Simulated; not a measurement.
# CO2 on W (100)

Aim: for W, adsorb CO2 from several starts and take the binding apart.

The COD cell was measured well above room temperature, so it is larger than a cold one.

Program: an electronic-structure code. Level of theory: DFT PBE, scalar-relativistic, plane waves, PAW. These are calculated values, not measurements.

2 further runs of the same task are left out: 2 set aside as unsound or not needed.

## 1. Starting point

Symmetry: P4mm, No. 99, tetragonal system. Conventional cell: a = 3.184 Å, b = 3.184 Å, c = 22.367 Å, α = 90.00°, β = 90.00°, γ = 90.00°. W (site symmetry 4mm) has 9 W at 2.76 to 3.18 Å in its first shell of neighbours. W (site symmetry 4mm) is surrounded by 8 W at 2.73 to 2.76 Å. W (site symmetry 4mm) has 14 W at 2.73 to 3.18 Å in its first shell of neighbours. W (site symmetry 4mm) has 8 W at 2.64 to 2.80 Å in its first shell of neighbours. W (site symmetry 4mm) has 4 W at 2.64 Å in its first shell of neighbours.

Structure file:

```
W
1.0
     6.36712    0.00000    0.00000
     0.00000    6.36712    0.00000
     0.00000    0.00000   22.36712
W
20
Direct
  0.25000 0.75000 0.35767
  0.25000 0.25000 0.35767
  0.75000 0.75000 0.35767
  0.75000 0.25000 0.35767
  0.50000 0.50000 0.42883
  0.50000 0.00000 0.42883
  0.00000 0.50000 0.42883
  0.00000 0.00000 0.42883
  0.75000 0.25000 0.49804
  0.75000 0.75000 0.49804
  0.25000 0.25000 0.49804
  0.25000 0.75000 0.49804
  0.00000 0.00000 0.57229
  0.00000 0.50000 0.57229
  0.50000 0.00000 0.57229
  0.50000 0.50000 0.57229
  0.25000 0.75000 0.63420
  0.25000 0.25000 0.63420
  0.75000 0.75000 0.63420
  0.75000 0.25000 0.63420
```

Miller indices refer to the conventional cell of the relaxed bulk, Im-3m (No. 229): a = 3.184 Å, b = 3.184 Å, c = 3.184 Å, α = 90.00°, β = 90.00°, γ = 90.00°.

This (100) slab, 6.4 Å thick as cut, with 16 Å of vacuum, in a 2×2 surface cell; its outer planes are W (top) and W (bottom), was relaxed beforehand with its lower half held: -207675.1589 eV, work function 4.07 eV (top face), 4.22 eV (bottom face), dipole along +c 0.034 e·Å per cell.

## 2. CO2, donor, over a top (W) site

The input, input.yaml:

```yaml
crystal:
  lattice:
    - [6.3671172895, 0.0, 0.0]
    - [0.0, 6.3671172895, 0.0]
    - [0.0, 0.0, 26.8421172895]
  atoms:
    - { symbol: W, position: [0.25, 0.75, 0.2980390821] }
    - { symbol: W, position: [0.25, 0.25, 0.2980390821] }
    - { symbol: W, position: [0.75, 0.75, 0.2980390821] }
    - { symbol: W, position: [0.75, 0.25, 0.2980390821] }
    - { symbol: W, position: [0.5, 0.5, 0.3573406382] }
    - { symbol: W, position: [0.5, 0.0, 0.3573406382] }
    - { symbol: W, position: [0.0, 0.5, 0.3573406382] }
    - { symbol: W, position: [0.0, 0.0, 0.3573406382] }
    - { symbol: W, position: [0.75, 0.25, 0.4150085392] }
    - { symbol: W, position: [0.75, 0.75, 0.4150085392] }
    - { symbol: W, position: [0.25, 0.25, 0.4150085392] }
    - { symbol: W, position: [0.25, 0.75, 0.4150085392] }
    - { symbol: W, position: [0.0, 0.0, 0.4768835798] }
    - { symbol: W, position: [0.0, 0.5, 0.4768835798] }
    - { symbol: W, position: [0.5, 0.0, 0.4768835798] }
    - { symbol: W, position: [0.5, 0.5, 0.4768835798] }
    - { symbol: W, position: [0.25, 0.75, 0.5284658654] }
    - { symbol: W, position: [0.25, 0.25, 0.5284658654] }
    - { symbol: W, position: [0.75, 0.75, 0.5284658654] }
    - { symbol: W, position: [0.75, 0.25, 0.5284658654] }
    - { symbol: O, position: [0.75, 0.25, 0.7242402875] }
    - { symbol: C, position: [0.75, 0.25, 0.678137367] }
    - { symbol: O, position: [0.75, 0.25, 0.6320344464] }
basis:
  ecutwfc: 420
kpoints:
  mp_grid: { grid: [3, 3, 1] }
hamiltonian:
  xc: pbe
scf:
  occupations: { method: gaussian, width: 0.1 }
output:
  forces: true
  eigenvalues: true
  write_density: true
  write_potential: true
  elf: true
  volumetric_format: npy
relax:
  adjacent_minimum: "off"
  f_tol: 0.04
  max_steps: 100
  constraints: [{ sites: [0, 1, 2, 3, 4, 5, 6, 7] }]
efield:
  axis: 3
  dipole_correction: true
  ramp_width: 0.04
```

Started as:

```bash
$ dft run input.yaml --threads 4 --pin off --max-ram 10240MiB --backend cpu --events-out ev --progress --plain --runs-dir out
```

The log of the run:

```text
Warning: RAYON_NUM_THREADS=4 ignored (pool sized by the plan → 4); use --threads N
Engine: dft, x86_64-unknown-linux-gnu
Pseudopotentials: kind: paw
Pseudopotential: W, paw, valence charge 14, recommended cutoff 420 eV (normal), W.paw
Pseudopotential: O, paw, valence charge 6, recommended cutoff 420 eV (normal), O.paw
Pseudopotential: C, paw, valence charge 4, recommended cutoff 420 eV (normal), C.paw
Functional definition: PBE
  parameter kappa = 0.804
  parameter beta = 0.06672455060314922
  exchange = pbe_x(kappa = kappa, mu = beta*pi^2/3)
  correlation = pbe_c(beta = beta)
Crystal: 23 atoms, lattice volume = 1088.184 Å³
Basis set: ecut = 420 eV, 21253 PW (Γ), exchange–correlation on 90×90×360 points (8 copies of the dense FFT grid, shifted against one another)
Bands: 178, of which v1, the nominal top of the filled ones, is band 148 counted from 1 (147 counted from 0)
Symmetry: 8 space group operations
Space group: P4mm (ITA 99), of the structure as read, at distance tolerance 1.0e-4 Å
k-points: 3 of 9
Non-local potential: W, projectors of the file, l = 0: 3, l = 1: 2, l = 2: 2, l = 3: 1
Non-local potential: O, projectors of the file, l = 0: 2, l = 1: 2, l = 2: 1
Non-local potential: C, projectors of the file, l = 0: 2, l = 1: 2, l = 2: 1
PAW form: soft (Blöchl's): semilocal exchange-correlation on the pseudo side does not see the compensation charge
PAW one-centre angular grid: W, 590 points (default); XC on 64 Gauss nodes
PAW one-centre angular grid: O, 110 points (default); XC on 64 Gauss nodes
PAW one-centre angular grid: C, 110 points (default); XC on 64 Gauss nodes
Initial density: superposition of atomic densities (neutral atoms: chi_scale 0, normalization atom), corrected by the library's trained network
Initial wavefunctions: pseudopotential atomic-orbital guess
Functional: x = pbe(κ = 0.804, μ = 0.2195149727645171), c = pbe(β = 0.06672455060314922)
SCF iter   1: F=—  HF=-209060.128235 eV  |F-HF|=—  |Δ(HF+E_count)|=         —  Δρ=7.55e-3  dr2=5.31e0  ethr=1.77e-3  p=-0.197 e·Å  D=-3.27e-2 V/Å  ΔV_dip=0.88 eV  dr2_dipole=7.39e-1  V_vac-E_F(+/−)=5.23/4.35 eV  ⟨swp⟩=12.0  Hψ=2798  notcnv=0
efield: sawtooth ramp at fractional position 0.9911 (placed from the atoms, in the widest stretch of the axis that holds none; the zero of the levels goes with the place), width 0.0400; the density the first Hamiltonian is built on has a dipole p = -0.197 e·Å; the dipole correction subtracts the counter field D = -3.27e-2 V/Å, which shifts the + side's vacuum level by +0.88 eV against the − side's; the planar-averaged density in the ramp window peaks in size at 4.7e-5 e/Å³
preconditioner: auto → LDOS  [metal: Δε(μ)=0.027 eV  Ē_g=4.685 eV  σ=0.100 eV  W_gap=0.15  n_scr=182 (ndim 8)  ℏωp=12.9 eV  f_vac=0.589  D(μ)=25.76/eV (n_scr^D=148)  β→1.0]
SCF iter   2: F=—  HF=-209059.931983 eV  |F-HF|=—  |Δ(HF+E_count)|=   1.96e-1  Δρ=7.56e-3  dr2=2.31e0  ethr=1.77e-3  p=0.155 e·Å  D=2.58e-2 V/Å  ΔV_dip=-0.69 eV  dr2_dipole=3.61e-1  V_vac-E_F(+/−)=3.55/4.24 eV  ⟨swp⟩=4.0  Hψ=876  notcnv=0  defer=57
SCF iter   3: F=—  HF=-209059.730368 eV  |F-HF|=—  |Δ(HF+E_count)|=   2.02e-1  Δρ=3.16e-3  dr2=1.85e-1  ethr=7.81e-4  p=0.059 e·Å  D=9.89e-3 V/Å  ΔV_dip=-0.27 eV  dr2_dipole=2.98e-3  V_vac-E_F(+/−)=3.99/4.25 eV  ⟨swp⟩=4.7  Hψ=865  notcnv=0  defer=55
SCF iter   4: F=—  HF=-209059.711093 eV  |F-HF|=—  |Δ(HF+E_count)|=   1.93e-2  Δρ=1.55e-3  dr2=4.10e-2  ethr=6.25e-5  p=0.067 e·Å  D=1.12e-2 V/Å  ΔV_dip=-0.30 eV  dr2_dipole=8.33e-4  V_vac-E_F(+/−)=3.94/4.24 eV  ⟨swp⟩=3.0  Hψ=672  notcnv=0  defer=57
SCF iter   5: F=—  HF=-209059.706278 eV  |F-HF|=—  |Δ(HF+E_count)|=   4.82e-3  Δρ=4.05e-4  dr2=2.25e-3  ethr=1.38e-5  p=0.088 e·Å  D=1.46e-2 V/Å  ΔV_dip=-0.39 eV  dr2_dipole=2.10e-4  V_vac-E_F(+/−)=3.84/4.23 eV  ⟨swp⟩=3.0  Hψ=702  notcnv=0  defer=57
SCF iter   6: F=—  HF=-209059.706062 eV  |F-HF|=—  |Δ(HF+E_count)|=   2.16e-4  Δρ=4.03e-4  dr2=2.00e-3  ethr=7.61e-7  p=0.082 e·Å  D=1.36e-2 V/Å  ΔV_dip=-0.36 eV  dr2_dipole=1.75e-7  V_vac-E_F(+/−)=3.87/4.23 eV  ⟨swp⟩=3.0  Hψ=906  notcnv=0  defer=57
SCF iter   7: F=—  HF=-209059.705831 eV  |F-HF|=—  |Δ(HF+E_count)|=   2.31e-4  Δρ=9.73e-5  dr2=1.56e-4  ethr=6.77e-7  p=0.082 e·Å  D=1.37e-2 V/Å  ΔV_dip=-0.37 eV  dr2_dipole=3.67e-7  V_vac-E_F(+/−)=3.87/4.23 eV  ⟨swp⟩=3.0  Hψ=619  notcnv=0  defer=57
SCF iter   8: F=-209059.705865 eV  HF=-209059.705879 eV  |F-HF|=1.38e-5  |Δ(HF+E_count)|=   4.82e-5  Δρ=2.69e-5  dr2=2.41e-5  ethr=1.35e-8  p=0.082 e·Å  D=1.36e-2 V/Å  ΔV_dip=-0.36 eV  dr2_dipole=3.50e-6  V_vac-E_F(+/−)=3.87/4.23 eV  ⟨swp⟩=40.3  Hψ=6720  notcnv=0
SCF 1 converged in 8 iterations: F = -209059.705865 eV  dr2 = 2.41e-5
relax step   1: F+E_penalty+E_count = -209059.70586529 eV  Δ(F+E_penalty+E_count) = +0.000e0 eV  max|allowed force component| = 5.477e0 eV/Å  Δτ_max = 0.0000 Å  (8 SCF iters, dr2 threshold 4.00e-5 eV, accepted)
[... from here on, the SCF cycles and remarks between the steps are left out ...]
relax step   2: F+E_penalty+E_count = -209060.07733520 eV  Δ(F+E_penalty+E_count) = -3.715e-1 eV  max|allowed force component| = 1.224e0 eV/Å  Δτ_max = 0.1466 Å  (7 SCF iters, dr2 threshold 1.00e-4 eV, accepted)
relax step   3: F+E_penalty+E_count = -209060.07720269 eV  Δ(F+E_penalty+E_count) = +1.325e-4 eV  max|allowed force component| = 6.364e-1 eV/Å  Δτ_max = 0.1930 Å  (7 SCF iters, dr2 threshold 9.36e-5 eV, rejected (line search))
relax step   4: F+E_penalty+E_count = -209060.07734234 eV  Δ(F+E_penalty+E_count) = -7.136e-6 eV  max|allowed force component| = 1.224e0 eV/Å  Δτ_max = 0.0000 Å  (10 SCF iters, accepted)
relax step   5: F+E_penalty+E_count = -209060.07690606 eV  Δ(F+E_penalty+E_count) = +4.363e-4 eV  max|allowed force component| = 6.378e-1 eV/Å  Δτ_max = 0.1936 Å  (7 SCF iters, dr2 threshold 9.36e-5 eV, rejected (line search))
relax step   6: F+E_penalty+E_count = -209060.10044319 eV  Δ(F+E_penalty+E_count) = -2.310e-2 eV  max|allowed force component| = 1.041e-1 eV/Å  Δτ_max = 0.0928 Å  (9 SCF iters, accepted)
relax step   7: F+E_penalty+E_count = -209060.10752267 eV  Δ(F+E_penalty+E_count) = -7.079e-3 eV  max|allowed force component| = 1.157e-1 eV/Å  Δτ_max = 0.0965 Å  (8 SCF iters, accepted)
relax step   8: F+E_penalty+E_count = -209060.11160952 eV  Δ(F+E_penalty+E_count) = -4.087e-3 eV  max|allowed force component| = 3.781e-2 eV/Å  Δτ_max = 0.1491 Å  (9 SCF iters, accepted)
relax step   9: F+E_penalty+E_count = -209060.11233995 eV  Δ(F+E_penalty+E_count) = -7.304e-4 eV  max|allowed force component| = 7.279e-3 eV/Å  Δτ_max = 0.0456 Å  (8 SCF iters, accepted)
WARN: The output density's exchange-correlation potential varies sharply where the density is thin. Do not read a vacuum level from v_tot or v_xc, or from such a field of the output density. On a cell that repeats whose density bears no net charge and no dipole along the vacuum's axis use v_es (v_loc + v_h of the components); under efield.dipole_correction with no amplitude use v_es + v_field, which holds any external_charges[].barrier, or the levels of the report's work_function block, which leave it out; under a non-zero efield.amplitude the vacuum is tilted and has no level; on a cell that repeats and bears such a dipole with no correction it is tilted too, and efield.dipole_correction with no amplitude gives each side of its ramp a level where efield: is served; in a cell that repeats whose density bears a net charge (total_charge, or a fill off its count) it is curved and has none; of a slab under crystal.periodic whose density bears no net charge use v_es, which has a level on each side, short of where the two are joined; of another it falls or rises all the way out and has none; of a slab beside external_charges read slab_vacuum_level instead, which it has where they leave it neutral. The grid or the basis barely resolves most such structure, and the values can differ between equally converged runs; as a rule a tighter scf.convergence.dr2_threshold does not remove it. Where the density itself ripples (under the LDA too) a higher basis.ecutwfc lessens it. The files hold the spikes' plane waves up to the density's cutoff. Files: v_tot_of_output_density and the like, and their columns of v_z.tsv (output.write_potential); v_xc_of_output_density and the like, and their columns of v_comp_z.tsv (output.write_potential_components). Measured: with its Gaussian average of σ = 0.25 Å subtracted twice, the exchange-correlation potential is over 0.1 eV at 1801 of the grid points where the equally averaged density (valence and model cores) is under 1e-3 e/Å³, and 0.398 eV at the most among them, at an averaged density of 1.6e-4 e/Å³. The input density's (outcome.potential() and, of a run that writes arrays, v_tot and v_xc) is over 0.1 eV, so measured, at 1820 points of its own thin density, 0.396 eV at the most. See output.write_potential in the manual, Limitations
SCF converged after 8 iterations
Free energy (F): -209060.112340 eV
Harris-Foulkes:  -209060.112340 eV  (|F-HF|=2.80e-8)
Internal energy: -209059.976234 eV  (E = F + TS)
E sigma→0 (E₀):  -209060.044287 eV
Entropy (-TS):   -0.136106 eV (-5.918 meV/atom)
Fermi energy:    4.236722 eV
Dipole field:    D = 0.024398 V/Å  (p = 0.146719 e·Å, saw-weighted, corrected)
Work function:   Φ+ = 3.5833 eV   Φ− = 4.2381 eV
Levels:          The Fermi level and band energies are counted from a zero that moves with the ramp; work functions are not
--- Per-component energies (eV) ---
  E_band       = -6832.820370
  E_kinetic    = 9385.862897
  E_local      = -405833.524439  (includes V_loc(G=0)·N_el)
  E_nonlocal   = 155.973170
  E_hartree    = 198499.226752
  E_xc         = -5499.019995
  E_vxc        = -4976.605044  (∫ρ·V_xc dr)
  E_paw        = -171667.057467  (= ΣΔE_a)
  E_vpaw       = -2578.935335  (= ΣTr[D̂ρ^β])
  E_aug_tail   = 0.003727  (compensation charges beyond the density's cutoff)
  E_efield     = 0.001790  (sawtooth field / dipole correction)
  E_vefield    = 15.995188  (∫n·V_field dr)
  E_ewald      = 165898.557332
  E_smearing   = -0.136106  (= −TS)
  E_closure    = 0.000000  (closes the sum)
  Σ components = -209060.112340   (vs F -209060.112340, Δ=0.00e0)
--- Forces (eV/Å), atoms counted from 1 ---
  atom   1  W     -0.00000000     0.00000000     1.50817856
  atom   2  W      0.00000000     0.00000000     1.51259271
  atom   3  W      0.00000000     0.00000000     1.51259271
  atom   4  W      0.00000000     0.00000000     1.49852085
  atom   5  W      0.01270897    -0.01270897    -1.51448466
  atom   6  W      0.01270897     0.01270897    -1.51448466
  atom   7  W     -0.01270897    -0.01270897    -1.51448466
  atom   8  W     -0.01270897     0.01270897    -1.51448466
  atom   9  W     -0.00000000     0.00000000    -0.00096916
  atom  10  W      0.00000000     0.00000000     0.00067921
  atom  11  W      0.00000000     0.00000000     0.00067921
  atom  12  W      0.00000000     0.00000000    -0.00087704
  atom  13  W     -0.00019364     0.00019364     0.00727860
  atom  14  W     -0.00019364    -0.00019364     0.00727860
  atom  15  W      0.00019364     0.00019364     0.00727860
  atom  16  W      0.00019364    -0.00019364     0.00727860
  atom  17  W      0.00000000     0.00000000    -0.00252130
  atom  18  W      0.00000000     0.00000000     0.00383937
  atom  19  W     -0.00000000     0.00000000     0.00383937
  atom  20  W     -0.00000000     0.00000000     0.00597577
  atom  21  O      0.00000000     0.00000000    -0.00200451
  atom  22  C     -0.00000000     0.00000000    -0.00620566
  atom  23  O     -0.00000000     0.00000000    -0.00545296
  max |Σ_I F_I| component: 4.28e-5 eV/Å
--- Band table (eV) ---
  k-point 0: bands = ["-69.8236", "-69.7891", "-69.7808", "-69.7778", "-69.7679", "-69.7655", "-69.7647", "-69.7563", "-69.6279", "-69.5922", "-69.5922", "-69.5837", "-69.5712", "-69.5584", "-69.5183", "-69.5183", "-69.5096", "-69.4971", "-69.4881", "-69.4258", "-34.6161", "-34.6111", "-34.5774", "-34.5774", "-34.5126", "-34.5126", "-34.3742", "-34.3600", "-34.3253", "-34.3253", "-34.2807", "-34.2291", "-34.2291", "-34.2199", "-34.2043", "-34.2043", "-34.1521", "-34.1172", "-34.0424", "-34.0424", "-34.0420", "-34.0274", "-34.0274", "-34.0226", "-34.0226", "-33.9818", "-33.9788", "-33.9255", "-33.9255", "-33.8787", "-33.8391", "-33.8391", "-33.8302", "-33.8107", "-33.8107", "-33.7746", "-33.7746", "-33.7258", "-33.7220", "-33.7185", "-33.7166", "-33.6447", "-33.6317", "-33.6144", "-33.6144", "-33.5863", "-33.5863", "-33.5193", "-33.5193", "-33.4963", "-33.4963", "-33.4762", "-33.4562", "-33.4443", "-33.3440", "-33.3440", "-33.3070", "-33.3070", "-33.2939", "-33.2939", "-21.8866", "-20.8967", "-7.3275", "-5.6686", "-5.4249", "-5.4249", "-4.5227", "-2.6916", "-1.9374", "-1.9374", "-1.5768", "-1.5768", "-1.4692", "-1.4596", "-1.2595", "-1.1076", "-1.0179", "-0.9205", "-0.8874", "-0.8874", "-0.4461", "-0.0541", "-0.0217", "-0.0175", "-0.0077", "0.0269", "0.2597", "0.3325", "0.8713", "0.8713", "0.9462", "1.1440", "1.1440", "1.3234", "1.3234", "1.3429", "1.3581", "1.6190", "1.6190", "1.8212", "1.8918", "1.8997", "1.9287", "2.0282", "2.0282", "2.3757", "2.3757", "2.7893", "2.8063", "2.8075", "2.8644", "3.1386", "3.1386", "3.1595", "3.1595", "3.2235", "3.2235", "3.2968", "3.5799", "3.5799", "3.8958", "3.9664", "3.9664", "4.0539", "4.1898", "4.2398", "4.2436", "4.2709", "4.2752", "4.2752", "4.4947", "4.4947", "5.2654", "5.2696", "5.5065", "5.5065", "5.7389", "5.7389", "5.7460", "5.8115", "5.8115", "5.8580", "5.8580", "5.8742", "5.9575", "5.9934", "5.9934", "6.0004", "6.0010", "6.1627", "6.4327", "6.4338", "6.4384", "6.4384", "6.5550", "6.6977", "6.8542", "6.9213"]
[... 2 lines left out ...]
--- Relaxed structure (9 steps of the walk, 7 accepted, 0 SCFs on fresh bases) ---
  F+E_penalty+E_count = -209060.11233995 eV   max|allowed force component| = 7.279e-3 eV/Å
  atoms:
    - { symbol: W, position: [0.25, 0.75, 0.2980390821] }
    - { symbol: W, position: [0.25, 0.25, 0.2980390821] }
    - { symbol: W, position: [0.75, 0.75, 0.2980390821] }
    - { symbol: W, position: [0.75, 0.25, 0.2980390821] }
    - { symbol: W, position: [0.5, 0.5, 0.35734063820000006] }
    - { symbol: W, position: [0.5, 0.0, 0.35734063820000006] }
    - { symbol: W, position: [0.0, 0.5, 0.35734063820000006] }
    - { symbol: W, position: [0.0, 0.0, 0.35734063820000006] }
    - { symbol: W, position: [0.75, 0.25, 0.4150715500685274] }
    - { symbol: W, position: [0.75, 0.75, 0.41506639790120436] }
    - { symbol: W, position: [0.25, 0.25, 0.41506639790120436] }
    - { symbol: W, position: [0.25, 0.75, 0.41480026072318726] }
    - { symbol: W, position: [-0.0003000168914615506, 0.0003000168914615504, 0.47688593490318437] }
    - { symbol: W, position: [-0.0003000168914615506, 0.49969998310853847, 0.47688593490318437] }
    - { symbol: W, position: [0.5003000168914615, 0.00030001689146155053, 0.47688593490318437] }
    - { symbol: W, position: [0.5003000168914615, 0.49969998310853847, 0.47688593490318437] }
    - { symbol: W, position: [0.25, 0.75, 0.5283915944362378] }
    - { symbol: W, position: [0.25, 0.25, 0.5282222016455277] }
    - { symbol: W, position: [0.75, 0.75, 0.5282222016455277] }
    - { symbol: W, position: [0.75, 0.25, 0.5296093542411433] }
    - { symbol: O, position: [0.75, 0.25, 0.7079152866531013] }
    - { symbol: C, position: [0.75, 0.25, 0.6644049665305932] }
    - { symbol: O, position: [0.75, 0.25, 0.6206606844063717] }
```

It took 99 s on 4 threads of Intel Xeon 6975P-C (Granite Rapids), shared host; peak memory 2.6 GiB.

Relaxation path:

| step | E - E(step 1) (eV/cell) | largest force component (eV/Å) |
| --- | --- | --- |
| 1 | 0.0000 | 5.4772 |
| 2 | -0.3715 | 1.2236 |
| 3 | -0.3713 | 0.6364 |
| 4 | -0.3715 | 1.2241 |
| 5 | -0.3710 | 0.6378 |
| 6 | -0.3946 | 0.1041 |
| 7 | -0.4017 | 0.1157 |
| 8 | -0.4057 | 0.0378 |
| 9 | -0.4065 | 0.0073 |

Step 1 is the start. Steps 3, 5 were tried and not accepted.

A dipole layer in the vacuum cancels the field that periodic copies would set up if the slab's two faces differ.

Atoms 1, 2, 3, 4, 5, 6, 7, 8 (counted from 1; the input counts from 0) are held at their places.

From the log: work function 3.58 eV (top face), 4.24 eV (bottom face); dipole along +c 0.147 e·Å per cell.

Density in a lattice plane of the grid's cell (edges 6.37 and 26.84 Å, at 0.250 of the third edge), which holds W and O and C.

Ten even steps from '0' (0.00 e/Å³) to '9' (4.15 e/Å³):
```
000000
000000
000000
000000
000000
000055
000022
000011
044055
022022
011011
077077
000000
099099
000000
000000
000000
000000
000000
000000
```
Columns run along the first of these edges and rows up along the second, over one cell in 6 and 20 even steps from the bottom left corner. Atoms in the plane (fractional): W at (0.25, 0.30), W at (0.75, 0.30), W at (0.75, 0.42), W at (0.25, 0.42), W at (0.25, 0.53), W at (0.75, 0.53), O at (0.75, 0.71), C at (0.75, 0.66), O at (0.75, 0.62).

ELF in the same plane.

Ten even steps from ' ' (0.00) to '@' (0.82):
```
            
            
            
            
        ****
..    ..@@@@
        %%%%
  ....  @@@@
==####==####
++====++----
++::::++::::
++%%%%++%%%%
==++++==++++
++####++####
==....==....
..    ..    
            
            
            
            
```
Columns run along the first of these edges and rows up along the second, over one cell in 6 and 20 even steps from the bottom left corner. Atoms in the plane (fractional): W at (0.25, 0.30), W at (0.75, 0.30), W at (0.75, 0.42), W at (0.25, 0.42), W at (0.25, 0.53), W at (0.75, 0.53), O at (0.75, 0.71), C at (0.75, 0.66), O at (0.75, 0.62).

Both are smooth fields of the valence electrons: close to the nuclei they are not physical.

The highest ELF values outside the cores: 0.89 beside O, off the lines to its neighbours, 0.6 Å from O; 0.84 on the C–O line, 0.5 Å from C; 0.51 between the atoms, 1.8 Å from W.

(Part 1 of 4 ends here.)
